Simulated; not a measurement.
**WS2 (Tungstenite): equation of state with PBEsol**

Crystal: WS2 (Tungstenite).

```
W S
1.0
     3.18000    0.00000    0.00000
    -1.59000    2.75396    0.00000
     0.00000    0.00000   12.50000
W S
2 4
Direct
  0.66667 0.33333 0.75000
  0.33333 0.66667 0.25000
  0.66667 0.33333 0.37500
  0.33333 0.66667 0.87500
  0.66667 0.33333 0.12500
  0.33333 0.66667 0.62500
```

```
Program             : unnamed code
Task                : equation of state
Functional          : PBEsol
Potentials or basis : all-electron LAPW, scalar-relativistic
Basis error allowed : 0.001 eV/atom
k mesh              : 10 × 10 × 3
Occupations         : fermi-dirac, width 0.05 eV
Spin                : no spin polarisation
```

The equilibrium volume is 17.94 Å³/atom and the bulk modulus at fixed shape and positions is 166 GPa. The pressure derivative of the bulk modulus is 4.4.

Energy against volume, from the lowest point:
```
volume (Å³/atom)  energy (meV/atom)
          17.150              19.59
          17.515               5.42
          17.880               0.00
          18.245               2.43
          18.610              11.90
          18.975              27.68
          19.340              49.12
```

All runs of the series together: 2.7 min on 4 threads of Arm Neoverse V2, on a shared host.

Caveat: the cell was scaled at fixed shape and fractional positions, which overstates the stiffness of a crystal with free parameters, most of all of layers and chains; this functional lacks dispersion, which binds the layers, so the pressure and a relaxed spacing across them are unreliable. The run has no spin-orbit coupling, so splittings on W are missing.
